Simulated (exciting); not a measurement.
A run of exciting sodium:

The input input.xml:

```xml
<input>
  <title>Si</title>
  <structure speciespath="./" tshift="false">
    <crystal scale="1">
      <basevect>-3.074423645765 3.074423645765 2.495061810668</basevect>
      <basevect>3.074423645765 -3.074423645765 2.495061810668</basevect>
      <basevect>3.074423645765 3.074423645765 -2.495061810668</basevect>
    </crystal>
    <species speciesfile="Si.xml" rmt="2">
      <atom coord="0.000000000000 0.000000000000 0.000000000000"/>
    </species>
  </structure>
  <groundstate do="fromscratch" ngridk="8 8 8" rgkmax="6.5" gmaxvr="14" lmaxapw="10" lmaxmat="10" lmaxvr="8" xctype="LDA_PW" stype="Gaussian" swidth="0.00036749" nempty="8" ValenceRelativity="iora*" epsengy="1e-05" epspot="1e-05" maxscl="60" tforce="true" outputlevel="low"/>
  <properties>
    <chargedensityplot>
      <plot3d>
        <box grid="14 14 14">
          <origin coord="0 0 0"/>
          <point coord="1 0 0"/>
          <point coord="0 1 0"/>
          <point coord="0 0 1"/>
        </box>
      </plot3d>
    </chargedensityplot>
    <elfplot>
      <plot3d>
        <box grid="14 14 14">
          <origin coord="0 0 0"/>
          <point coord="1 0 0"/>
          <point coord="0 1 0"/>
          <point coord="0 0 1"/>
        </box>
      </plot3d>
    </elfplot>
    <exccplot>
      <plot3d>
        <box grid="14 14 14">
          <origin coord="0 0 0"/>
          <point coord="1 0 0"/>
          <point coord="0 1 0"/>
          <point coord="0 0 1"/>
        </box>
      </plot3d>
    </exccplot>
  </properties>
</input>
```

Potentials or basis: all-electron LAPW+lo, shipped species files, valence relativity iora*.

Run with:

```console
$ OMP_NUM_THREADS=1 exciting_smp
```

Hardware: 1 thread of Arm Neoverse V2, on a shared host.

Estimate the wall time of this run.

Wall time 7.9 s on 1 thread of Arm Neoverse V2 (shared host), peak memory 0.09 GiB. Counts: scf iterations 9.
